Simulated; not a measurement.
**C3H4OSi: inputs that go wrong**

3 inputs were typed for C3H4OSi. Each is run as it stands; the log then has to tell whether the result can be used.

The runs use an electronic-structure code, Gaussian basis; the settings change from run to run.

## Step 1: The molecule

The structure was relaxed beforehand with PBE0-D4 in a triple-zeta def2 set.

SMILES `C#CC(=O)[SiH3]`, 9 atoms, charge 0, spin multiplicity 1.

Atoms are counted from 1 here; the program's logs count them from 0.

Bond lengths: C1–C2 1.203 Å, C1–H6 1.066 Å, C2–C3 1.448 Å, C3–O4 1.211 Å, C3–Si5 1.932 Å, Si5–H7 1.481 Å, Si5–H8 1.485 Å, Si5–H9 1.485 Å. Angles: C2–C1–H6 178.3°, C1–C2–C3 173.8°, C2–C3–O4 122.5°, C2–C3–Si5 115.7°, O4–C3–Si5 121.8°, C3–Si5–H7 108.1°, C3–Si5–H8 108.4°, C3–Si5–H9 108.4°, H7–Si5–H8 111.4°, H7–Si5–H9 111.3°, H8–Si5–H9 109.2°.

## Step 2: Try 1

The input, in.yaml:

```yaml
crystal:
  periodic: [false, false, false]
  atoms:
    - {symbol: C, position_ang: [0.484341, 2.305011, -0.384121]}
    - {symbol: C, position_ang: [0.647118, 1.081470, -0.477896]}
    - {symbol: C, position_ang: [0.624425, -0.165590, -0.378307]}
    - {symbol: O, position_ang: [1.632052, -0.918298, -1.040579]}
    - {symbol: Si, position_ang: [-0.831469, -1.322304, 0.579808]}
    - {symbol: H, position_ang: [0.327734, 3.393422, -0.357483]}
    - {symbol: H, position_ang: [-0.342475, -2.716128, 0.354101]}
    - {symbol: H, position_ang: [-2.018247, -0.907298, -0.065658]}
    - {symbol: H, position_ang: [-0.808642, -0.841031, 1.866875]}
basis:
  gaussian: {orbitals: def2-mTZVPP}
total_charge: 1
magnetization: {spin_polarized: true, initial_magnetization: 1}
hamiltonian: {xc: {name: HF}}
correlation: {method: mp2, frozen_orbitals: {C: 9}}
accuracy: high
output: {forces: true}
```

Launch:

```sh
$ dft run in.yaml --threads 2 --pin off --events-out ev --progress --plain --max-ram 4352MiB
```

Standard output:

```text
Functional definition: HF
  name "HF"
  cite "Fock, Z. Phys. 61, 126 (1930) doi:10.1007/BF01340294"
  parent pbe
  exchange = exact_x
  correlation = 0
Error: "frozen_orbitals" has no count for O
```

Wall time 0.05 s (2 threads of Arm Neoverse V1, shared host).

What is wrong: Refused before any calculation. Frozen orbitals are typed for one element alone, and the program wants a count for each. It also asks for charge 1 and multiplicity 2, another species or state than the molecule above. Its coordinates are also moved off the relaxed structure. Fix: leave frozen_orbitals out, or give every element a count that its core really has, and set charge and spin to those of the species named.

## Step 3: Try 2

The input, in.yaml:

```yaml
crystal:
  periodic: [false, false, false]
  atoms:
    - {symbol: C, position_ang: [0.461850, 2.306229, -0.386045]}
    - {symbol: C, position_ang: [0.743636, 1.104735, -0.387629]}
    - {symbol: C, position_ang: [0.720982, -0.371778, -0.441270]}
    - {symbol: O, position_ang: [1.581343, -0.950875, -0.941044]}
    - {symbol: Si, position_ang: [-0.678104, -1.267354, 0.488309]}
    - {symbol: H, position_ang: [0.349244, 3.352658, -0.391958]}
    - {symbol: H, position_ang: [-0.416996, -2.697353, 0.436615]}
    - {symbol: H, position_ang: [-1.974726, -0.856729, -0.196637]}
    - {symbol: H, position_ang: [-0.684583, -0.770590, 1.899792]}
basis:
  gaussian: {orbitals: cc-pVTZ-PP, point_charges: [{charge: 1.00, position_ang: [5.282, -0.846, 0.738]}]}
hamiltonian: {xc: {name: r2SCAN50}, dispersion: d3bjatm}
```

Same command.

Standard output:

```text
Functional definition: r2SCAN50
  name "r2SCAN50"
  cite "Bursch, Neugebauer, Ehlert & Grimme, J. Chem. Phys. 156, 134105 (2022) doi:10.1063/5.0086040"
  cite "Furness, Kaplan, Ning, Perdew & Sun, J. Phys. Chem. Lett. 11, 8208 (2020) doi:10.1021/acs.jpclett.0c02405"
  cite "Furness, Kaplan, Ning, Perdew & Sun, J. Phys. Chem. Lett. 11, 9248 (2020) doi:10.1021/acs.jpclett.0c03077"
  parent r2scan
  parameter a = 0.5
  parameter k0 = 0.174
  parameter k1 = 0.065
  parameter a1 = 4.9479
  exchange = (1 - a)*r2scan_x(k0 = k0, k1 = k1, a1 = a1) + a*exact_x
  correlation = r2scan_c
Error: <dir> the basis set cc-pVTZ-PP has no functions for C
```

It took 0.3 s on 2 threads of Arm Neoverse V1, shared host.

What is wrong: Refused before any calculation. The basis set is misnamed or doesn't suit the job. Its coordinates are also moved off the relaxed structure. Fix: name an orbital basis set that the library holds for every element here, and remove the point charge.

## Step 4: Try 3

The input, in.yaml:

```yaml
crystal:
  periodic: [false, false, false]
  atoms:
    - {symbol: C, position_ang: [0.495321, 2.276513, -0.490439]}
    - {symbol: C, position_ang: [0.645834, 1.077787, -0.526755]}
    - {symbol: C, position_ang: [0.694747, -0.336276, -0.454272]}
    - {symbol: O, position_ang: [1.632740, -0.924558, -0.978643]}
    - {symbol: Si, position_ang: [-0.710042, -1.166877, 0.504295]}
    - {symbol: H, position_ang: [0.439741, 3.429178, -0.431380]}
    - {symbol: H, position_ang: [-0.439993, -2.717173, 0.441032]}
    - {symbol: H, position_ang: [-1.988333, -0.840088, -0.099400]}
    - {symbol: H, position_ang: [-0.740075, -0.709885, 1.901241]}
basis:
  gaussian: {orbitals: STO-3G}
magnetization: {spin_polarized: true, initial_magnetization: 1}
hamiltonian: {xc: {name: PBE0-DH}}
scf: {lower_state_search: light}
```

Launched as before.

Standard output:

```text
Error: a molecule whose nuclei and cores have a total charge of 44 cannot have a net charge of 0 together with 1 unpaired electrons
```

Wall time 0.05 s (2 threads of Arm Neoverse V1, shared host).

Diagnosis: The program refused the input. The number of unpaired electrons doesn't fit the electron count. Its coordinates are also moved off the relaxed structure. To mend it, make charge and initial_magnetization agree: an even electron count takes an even number of unpaired electrons.

## Step 5: How the tries ended

| try | level | ended | cause | time |
| --- | --- | --- | --- | --- |
| 1 | MP2/def2-mTZVPP | refused | frozen orbitals are typed for one element alone, and the program wants a count for each | 0.05 s |
| 2 | r2SCAN50/cc-pVTZ-PP | refused | the basis set is misnamed or doesn't suit the job | 0.3 s |
| 3 | PBE0-DH/STO-3G | refused | the number of unpaired electrons doesn't fit the electron count | 0.05 s |

In words: 3 refused. A refusal costs next to no computing time.
